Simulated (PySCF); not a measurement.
# C3HF3O (triplet): a look at the electrons, part 2 of 3

For C3HF3O (triplet), the scripts below see where an electron leaves and enters, analyse its density (charges, bond critical points, surface potential) and measure its response to a uniform field.

PySCF 2.14.0; Gaussian basis, gas phase.

### 3 Density, bond paths and surface potential (LDA (SVWN)/def2-svp)

input.py reads:

```python
import numpy as np
from pyscf import gto, scf, dft
from pyscf.scf import atom_ks, atom_hf
from scipy.linalg import block_diag

def solve(mol, dm0=None, hcore=None):
    mf = (dft.UKS if mol.spin else dft.RKS)(mol, xc='svwn')
    mf.grids.level = 3
    mf = mf.density_fit(auxbasis='def2-universal-jkfit')
    mf.conv_tol, mf.max_cycle = 1e-8, 80
    if hcore is not None:
        mf.get_hcore = lambda *args: hcore
    mf.kernel(dm0)
    if not mf.converged:
        mf = mf.newton().run(mf.mo_coeff, mf.mo_occ, max_cycle=30)
    assert mf.converged, 'SCF not converged'
    return mf

mol = gto.M(atom='''
O     -2.93906     0.18132     0.00070
C     -1.78088    -0.15383    -0.00033
C     -0.59017     0.56310     0.00731
C      0.79712     0.06140     0.00142
F      1.47423     0.46908     1.08078
F      1.47138     0.48907    -1.07481
F      0.88862    -1.29285    -0.01116
H     -1.55203    -1.26228    -0.00931
''', basis='def2-svp', charge=0, spin=2, verbose=4)
mf = solve(mol)
mf.analyze()
# spherically averaged free atoms, for the promolecule
atm = atom_ks.get_atm_nrks(mol, xc='svwn')
pro = block_diag(*[(atm[a[0]][2] * atm[a[0]][3]) @ atm[a[0]][2].T for a in mol._atom])
np.savez('result.npz', e=mf.e_tot, c=mf.mo_coeff, occ=mf.mo_occ, eps=mf.mo_energy, pro=pro, dip=mf.dip_moment(verbose=0), s2=mf.spin_square()[0])
```

The run is started by

```console
$ OMP_NUM_THREADS=1 python input.py
```

Standard output:

```text
[ENV] PYSCF_TMPDIR <dir>
[ENV] PYSCF_MAX_MEMORY 1375
[INPUT] verbose = 4
[INPUT] num. atoms = 8
[INPUT] num. electrons = 54
[INPUT] charge = 0
[INPUT] spin (= nelec alpha-beta = 2S) = 2
[INPUT] symmetry False subgroup None
[INPUT] Mole.unit = angstrom
[INPUT] Symbol           X                Y                Z      unit          X                Y                Z       unit  Magmom
[INPUT]  1 O     -2.939060000000   0.181320000000   0.000700000000 AA   -5.554018463664   0.342645140906   0.001322808287 Bohr   0.0
[INPUT]  2 C     -1.780880000000  -0.153830000000  -0.000330000000 AA   -3.365375460715  -0.290696569742  -0.000623609621 Bohr   0.0
[INPUT]  3 C     -0.590170000000   0.563100000000   0.007310000000 AA   -1.115259666935   1.064104780743   0.013813897971 Bohr   0.0
[INPUT]  4 C      0.797120000000   0.061400000000   0.001420000000 AA    1.506338488413   0.116029184048   0.002683411097 Bohr   0.0
[INPUT]  5 F      1.474230000000   0.469080000000   1.080780000000 AA    2.785890944618   0.886432730511   2.042378200907 Bohr   0.0
[INPUT]  6 F      1.471380000000   0.489070000000  -1.074810000000 AA    2.780505225163   0.924208355741  -2.031096535944 Bohr   0.0
[INPUT]  7 F      0.888620000000  -1.292850000000  -0.011160000000 AA    1.679248428811  -2.443132420144  -0.021089343550 Bohr   0.0
[INPUT]  8 H     -1.552030000000  -1.262280000000  -0.009310000000 AA   -2.932911637109  -2.385363492516  -0.017593350220 Bohr   0.0

nuclear repulsion = 296.972116115368
number of shells = 45
number of NR pGTOs = 175
number of NR cGTOs = 103
basis = def2-svp
ecp = {}

******** <class 'pyscf.df.df_jk.DFUKS'> ********
method = DFUKS
initial guess = minao
damping factor = 0
level_shift factor = 0
DIIS = <class 'pyscf.scf.diis.CDIIS'>
diis_start_cycle = 1
diis_space = 8
diis_damp = 0
SCF conv_tol = 1e-08
SCF conv_tol_grad = None
SCF max_cycles = 80
direct_scf = False
number electrons alpha = 28  beta = 26
XC library pyscf.dft.libxc version 7.0.0
    S. Lehtola, C. Steigemann, M. J.T. Oliveira, and M. A.L. Marques.,  SoftwareX 7, 1–5 (2018)
XC functionals = svwn
    P. A. M. Dirac.,  Math. Proc. Cambridge Philos. Soc. 26, 376 (1930)
    F. Bloch.,  Z. Phys. 57, 545 (1929)
    S. H. Vosko, L. Wilk, and M. Nusair.,  Can. J. Phys. 58, 1200 (1980)
radial grids:
    Treutler-Ahlrichs [JCP 102, 346 (1995); DOI:10.1063/1.469408] (M4) radial grids

becke partition: Becke, JCP 88, 2547 (1988); DOI:10.1063/1.454033
pruning grids: <function nwchem_prune at 0xf84a4be87600>
grids dens level: 3
symmetrized grids: False
atomic radii adjust function: <function treutler_atomic_radii_adjust at 0xf84a4bebc540>
small_rho_cutoff = 0
Set gradient conv threshold to 0.0001
tot grids = 109032
init E= -486.65988804917
[... the frontier-level lines of each cycle are left out ...]


cycle= 1 E= -485.431442794224  delta_E= 1.23  |g|= 0.831  |ddm|= 2.39


cycle= 2 E= -480.875754657681  delta_E= 4.56  |g|= 2.91  |ddm|= 5.36
cycle= 3 E= -485.546071659533  delta_E= -4.67  |g|= 0.586  |ddm|=  5.1
cycle= 4 E= -485.579241250644  delta_E= -0.0332  |g|=  0.5  |ddm|=  1.1
cycle= 5 E= -485.701605771439  delta_E= -0.122  |g|= 0.0606  |ddm|= 0.688
cycle= 6 E= -485.701860988948  delta_E= -0.000255  |g|= 0.0597  |ddm|= 0.196
cycle= 7 E= -485.703952223515  delta_E= -0.00209  |g|= 0.0136  |ddm|= 0.102
cycle= 8 E= -485.704037916362  delta_E= -8.57e-05  |g|= 0.00527  |ddm|= 0.0133
cycle= 9 E= -485.704050067596  delta_E= -1.22e-05  |g|= 0.00189  |ddm|= 0.0053
cycle= 10 E= -485.704051489846  delta_E= -1.42e-06  |g|= 0.00112  |ddm|= 0.00239
cycle= 11 E= -485.704051951942  delta_E= -4.62e-07  |g|= 8.61e-05  |ddm|= 0.00118
cycle= 12 E= -485.704051952273  delta_E= -3.31e-10  |g|= 8.78e-05  |ddm|= 0.000142
Extra cycle  E= -485.704051941803  delta_E= 1.05e-08  |g|= 0.000188  |ddm|= 0.000227
converged SCF energy = -485.704051941803  <S^2> = 2.0068703  2S+1 = 3.0045767
**** SCF Summaries ****
Total Energy =                        -485.704051941802732
Nuclear Repulsion Energy =             296.972116115368408
One-electron Energy =                -1263.734288966888926
Two-electron Energy =                  481.058120909717786
Two-electron Coulomb Energy =          534.029990961516205
DFT Exchange-Correlation Energy =      -52.971870051798419
**** MO energy ****
                             alpha | beta                alpha | beta
MO #1   energy= -24.1477511275237  | -24.1463931120191  occ= 1 | 1
MO #2   energy= -24.147475294785   | -24.1462624089054  occ= 1 | 1
MO #3   energy= -24.1468004332203  | -24.1455875089588  occ= 1 | 1
MO #4   energy= -18.6545190330548  | -18.6451079970377  occ= 1 | 1
MO #5   energy= -10.0519044431154  | -10.0522045866339  occ= 1 | 1
MO #6   energy= -9.90973383078801  | -9.91043642421775  occ= 1 | 1
MO #7   energy= -9.89175298707538  | -9.86668128147761  occ= 1 | 1
MO #8   energy= -1.21489507621668  | -1.21278380861074  occ= 1 | 1
MO #9   energy= -1.12033251794571  | -1.11823216803924  occ= 1 | 1
MO #10  energy= -1.11665499364821  | -1.11436103431667  occ= 1 | 1
MO #11  energy= -0.993084455614093 | -0.979350810755004 occ= 1 | 1
MO #12  energy= -0.767814780963062 | -0.735573008306155 occ= 1 | 1
MO #13  energy= -0.650184293951399 | -0.640268983586768 occ= 1 | 1
MO #14  energy= -0.584116624168326 | -0.573906048413561 occ= 1 | 1
MO #15  energy= -0.561308350948693 | -0.558317245247597 occ= 1 | 1
MO #16  energy= -0.558061160292065 | -0.55434961989666  occ= 1 | 1
MO #17  energy= -0.510518789358239 | -0.493496442958186 occ= 1 | 1
MO #18  energy= -0.436530941535492 | -0.430676098964754 occ= 1 | 1
MO #19  energy= -0.433682745376169 | -0.430080299675206 occ= 1 | 1
MO #20  energy= -0.429391821598768 | -0.420936735930947 occ= 1 | 1
MO #21  energy= -0.424318190398578 | -0.404704053546043 occ= 1 | 1
MO #22  energy= -0.40276664680721  | -0.394319261399923 occ= 1 | 1
MO #23  energy= -0.394242382618422 | -0.389150652387219 occ= 1 | 1
MO #24  energy= -0.38740508048935  | -0.379280021611004 occ= 1 | 1
MO #25  energy= -0.370140892202457 | -0.368268532202898 occ= 1 | 1
...
charge of  6F =     -0.23728  (     4.63745      4.59983 )
charge of  7H =      0.12021  (     0.49594      0.38385 )
Dipole moment(X, Y, Z, Debye):  0.51311, -0.77010,  0.00514
Spherically averaged atomic KS for {'F', 'O', 'C', 'H'}

******** <class 'pyscf.scf.atom_ks.AtomSphAverageRKS'> ********
method = AtomSphAverageRKS
initial guess = vsap
damping factor = 0
level_shift factor = 0
diis_start_cycle = 1
diis_space = 12
SCF conv_tol = 1e-09
SCF conv_tol_grad = None
SCF max_cycles = 50
direct_scf = True
direct_scf_tol = 1e-13
XC library pyscf.dft.libxc version 7.0.0
    S. Lehtola, C. Steigemann, M. J.T. Oliveira, and M. A.L. Marques.,  SoftwareX 7, 1–5 (2018)
XC functionals = svwn
    P. A. M. Dirac.,  Math. Proc. Cambridge Philos. Soc. 26, 376 (1930)
    F. Bloch.,  Z. Phys. 57, 545 (1929)
    S. H. Vosko, L. Wilk, and M. Nusair.,  Can. J. Phys. 58, 1200 (1980)
radial grids:
    Treutler-Ahlrichs [JCP 102, 346 (1995); DOI:10.1063/1.469408] (M4) radial grids

becke partition: Becke, JCP 88, 2547 (1988); DOI:10.1063/1.454033
pruning grids: <function nwchem_prune at 0xf84a4be87600>
grids dens level: 3
symmetrized grids: False
atomic radii adjust function: <function treutler_atomic_radii_adjust at 0xf84a4bebc540>
User specified grid scheme (100, 434)
small_rho_cutoff = 0
Set gradient conv threshold to 3.16228e-05
tot grids = 24752
init E= 222.60090636231
cycle= 1 E= 222.600882759655  delta_E= -2.36e-05  |g|=    0  |ddm|= 0.0599
cycle= 2 E= 222.600864236189  delta_E= -1.85e-05  |g|=    0  |ddm|= 0.0575
cycle= 3 E= 222.600532004023  delta_E= -0.000332  |g|=    0  |ddm|= 0.0287
cycle= 4 E= 222.600532000114  delta_E= -3.91e-09  |g|=    0  |ddm|= 0.000804
cycle= 5 E= 222.600531935254  delta_E= -6.49e-08  |g|=    0  |ddm|= 0.000391
cycle= 6 E= 222.600531935253  delta_E= -3.69e-13  |g|=    0  |ddm|= 1.1e-05
Extra cycle  E= 222.600531935252  delta_E= -6.82e-13  |g|=    0  |ddm|= 1.07e-05
Atomic HF for atom  O  converged. SCF energy = 222.600531935252

******** <class 'pyscf.scf.atom_ks.AtomSphAverageRKS'> ********
method = AtomSphAverageRKS
initial guess = vsap
damping factor = 0
level_shift factor = 0
diis_start_cycle = 1
diis_space = 12
SCF conv_tol = 1e-09
SCF conv_tol_grad = None
SCF max_cycles = 50
direct_scf = True
direct_scf_tol = 1e-13
XC library pyscf.dft.libxc version 7.0.0
    S. Lehtola, C. Steigemann, M. J.T. Oliveira, and M. A.L. Marques.,  SoftwareX 7, 1–5 (2018)
XC functionals = svwn
    P. A. M. Dirac.,  Math. Proc. Cambridge Philos. Soc. 26, 376 (1930)
    F. Bloch.,  Z. Phys. 57, 545 (1929)
    S. H. Vosko, L. Wilk, and M. Nusair.,  Can. J. Phys. 58, 1200 (1980)
radial grids:
    Treutler-Ahlrichs [JCP 102, 346 (1995); DOI:10.1063/1.469408] (M4) radial grids

becke partition: Becke, JCP 88, 2547 (1988); DOI:10.1063/1.454033
pruning grids: <function nwchem_prune at 0xf84a4be87600>
grids dens level: 3
symmetrized grids: False
atomic radii adjust function: <function treutler_atomic_radii_adjust at 0xf84a4bebc540>
User specified grid scheme (100, 434)
small_rho_cutoff = 0
Set gradient conv threshold to 3.16228e-05
tot grids = 24752
init E= 259.620518777475
cycle= 1 E= 259.607441111834  delta_E= -0.0131  |g|=    0  |ddm|= 0.617
cycle= 2 E= 259.601765165327  delta_E= -0.00568  |g|=    0  |ddm|= 0.422
cycle= 3 E= 259.596725265903  delta_E= -0.00504  |g|=    0  |ddm|= 0.209
cycle= 4 E= 259.596585323167  delta_E= -0.00014  |g|=    0  |ddm|= 0.0655
cycle= 5 E= 259.596462575667  delta_E= -0.000123  |g|=    0  |ddm|= 0.0327
cycle= 6 E= 259.596459241023  delta_E= -3.33e-06  |g|=    0  |ddm|= 0.0101
cycle= 7 E= 259.596456328678  delta_E= -2.91e-06  |g|=    0  |ddm|= 0.00505
cycle= 8 E= 259.596456249477  delta_E= -7.92e-08  |g|=    0  |ddm|= 0.00156
cycle= 9 E= 259.596456180356  delta_E= -6.91e-08  |g|=    0  |ddm|= 0.000778
cycle= 10 E= 259.596456178476  delta_E= -1.88e-09  |g|=    0  |ddm|= 0.00024
cycle= 11 E= 259.596456176783  delta_E= -1.69e-09  |g|=    0  |ddm|= 8.43e-05
cycle= 12 E= 259.596456176754  delta_E= -2.91e-11  |g|=    0  |ddm|= 8.72e-06
Extra cycle  E= 259.596456176752  delta_E= -2.27e-12  |g|=    0  |ddm|= 8.35e-06
Atomic HF for atom  C  converged. SCF energy = 259.596456176752

******** <class 'pyscf.scf.atom_ks.AtomSphAverageRKS'> ********
method = AtomSphAverageRKS
initial guess = vsap
damping factor = 0
level_shift factor = 0
diis_start_cycle = 1
diis_space = 12
SCF conv_tol = 1e-09
SCF conv_tol_grad = None
SCF max_cycles = 50
direct_scf = True
direct_scf_tol = 1e-13
XC library pyscf.dft.libxc version 7.0.0
    S. Lehtola, C. Steigemann, M. J.T. Oliveira, and M. A.L. Marques.,  SoftwareX 7, 1–5 (2018)
XC functionals = svwn
    P. A. M. Dirac.,  Math. Proc. Cambridge Philos. Soc. 26, 376 (1930)
    F. Bloch.,  Z. Phys. 57, 545 (1929)
    S. H. Vosko, L. Wilk, and M. Nusair.,  Can. J. Phys. 58, 1200 (1980)
radial grids:
    Treutler-Ahlrichs [JCP 102, 346 (1995); DOI:10.1063/1.469408] (M4) radial grids

becke partition: Becke, JCP 88, 2547 (1988); DOI:10.1063/1.454033
pruning grids: <function nwchem_prune at 0xf84a4be87600>
grids dens level: 3
symmetrized grids: False
atomic radii adjust function: <function treutler_atomic_radii_adjust at 0xf84a4bebc540>
User specified grid scheme (100, 434)
small_rho_cutoff = 0
Set gradient conv threshold to 3.16228e-05
tot grids = 25232
init E= 198.009317380086
cycle= 1 E= 198.009367088526  delta_E= 4.97e-05  |g|=    0  |ddm|= 0.0521
cycle= 2 E= 198.009429885419  delta_E= 6.28e-05  |g|=    0  |ddm|= 0.0557
cycle= 3 E= 198.008998073243  delta_E= -0.000432  |g|=    0  |ddm|= 0.0278
cycle= 4 E= 198.008998171399  delta_E= 9.82e-08  |g|=    0  |ddm|= 0.00224
cycle= 5 E= 198.008997477222  delta_E= -6.94e-07  |g|=    0  |ddm|= 0.00112
cycle= 6 E= 198.008997477375  delta_E= 1.54e-10  |g|=    0  |ddm|= 8.85e-05
Extra cycle  E= 198.008997477555  delta_E= 1.79e-10  |g|=    0  |ddm|= 9.55e-05
Atomic HF for atom  F  converged. SCF energy = 198.008997477555

******** <class 'pyscf.scf.atom_ks.AtomSphAverageRKS'> ********
method = AtomSphAverageRKS
initial guess = vsap
damping factor = 0
level_shift factor = 0
diis_start_cycle = 1
diis_space = 12
SCF conv_tol = 1e-09
SCF conv_tol_grad = None
SCF max_cycles = 50
direct_scf = True
direct_scf_tol = 1e-13
XC library pyscf.dft.libxc version 7.0.0
    S. Lehtola, C. Steigemann, M. J.T. Oliveira, and M. A.L. Marques.,  SoftwareX 7, 1–5 (2018)
XC functionals = svwn
    P. A. M. Dirac.,  Math. Proc. Cambridge Philos. Soc. 26, 376 (1930)
    F. Bloch.,  Z. Phys. 57, 545 (1929)
    S. H. Vosko, L. Wilk, and M. Nusair.,  Can. J. Phys. 58, 1200 (1980)
radial grids:
    Treutler-Ahlrichs [JCP 102, 346 (1995); DOI:10.1063/1.469408] (M4) radial grids

becke partition: Becke, JCP 88, 2547 (1988); DOI:10.1063/1.454033
pruning grids: <function nwchem_prune at 0xf84a4be87600>
grids dens level: 3
symmetrized grids: False
atomic radii adjust function: <function treutler_atomic_radii_adjust at 0xf84a4bebc540>
User specified grid scheme (100, 434)
small_rho_cutoff = 0
Set gradient conv threshold to 3.16228e-05
tot grids = 26240
init E= 296.535712549372
cycle= 1 E= 296.528414759195  delta_E= -0.0073  |g|=    0  |ddm|= 0.224
cycle= 2 E= 296.528282316465  delta_E= -0.000132  |g|=    0  |ddm|= 0.03
cycle= 3 E= 296.528279500053  delta_E= -2.82e-06  |g|=    0  |ddm|= 0.00437
cycle= 4 E= 296.528279441031  delta_E= -5.9e-08  |g|=    0  |ddm|= 0.000633
cycle= 5 E= 296.528279439792  delta_E= -1.24e-09  |g|=    0  |ddm|= 9.17e-05
cycle= 6 E= 296.52827943977  delta_E= -2.18e-11  |g|=    0  |ddm|= 6.7e-06
Extra cycle  E= 296.528279439765  delta_E= -4.66e-12  |g|=    0  |ddm|= 5.62e-06
Atomic HF for atom  H  converged. SCF energy = 296.528279439765
```

It took 15 s on 1 thread of Arm Neoverse V2, shared host; peak memory 0.4 GiB.

### 4 What the saved matrices give

Deformation density: the molecule less spherical free atoms.

C2–H8: +0.61 e/Å³ at the bond critical point (bond length 1.13 Å, Mayer order 0.9). C3–C4: +0.59 e/Å³ at the bond critical point (bond length 1.48 Å, Mayer order 1.0). O1–C2: +0.57 e/Å³ at the bond critical point (bond length 1.21 Å, Mayer order 2.0). C2–C3: +0.57 e/Å³ at the bond critical point (bond length 1.39 Å, Mayer order 1.2). C4–F7: +0.13 e/Å³ at the bond critical point (bond length 1.36 Å, Mayer order 1.2). In all, 1.7 electrons are displaced relative to the promolecule. A small or negative value marks a very polar bond or one between electron-rich atoms, whose free-atom densities already overlap strongly.

The highest Hirshfeld charge is on C4 (+0.21 e), the lowest on O1 (−0.15 e).

Topology of the density (QTAIM).

8 nuclei, 7 bond, 0 ring and 0 cage critical points: 8 − 7 + 0 − 0 = 1, as the Poincaré–Hopf relation requires.

```
      bond  length (Å)  ρ (a.u.)  ∇²ρ (a.u.)     ε  H (a.u.)
     O1–C2       1.206     0.410       +0.39  0.04    −0.716
     C2–C3       1.390     0.300       −0.73  0.11    −0.285
C4–F5 (×2)       1.338     0.281       −0.29  0.07    −0.412
     C3–C4       1.475     0.276       −0.68  0.00    −0.237
     C4–F7       1.357     0.269       −0.34  0.09    −0.377
     C2–H8       1.132     0.250       −0.89  0.01    −0.255
```

Polar or intermediate (positive Laplacian, negative energy density H): ρ = 0.410, ∇²ρ = +0.39, H = −0.716 a.u.

On the 0.001 a.u. surface of the density.

Highest: 1.22 V, 1.8 Å from H8, and at symmetry-equivalent points. Further maxima include 1.04 V, 1.4 Å from H8; 0.62 V, about equally far (1.8 Å) from C4, F5 and F6. Lowest: −0.93 V, 1.7 Å from O1. Further minima include −0.17 V, 1.6 Å from F6, and at symmetry-equivalent points; −0.14 V, 1.6 Å from F7.

About 96 Å³; the dipole moment is 0.9 D.

(Continued in part 3 of 3.)
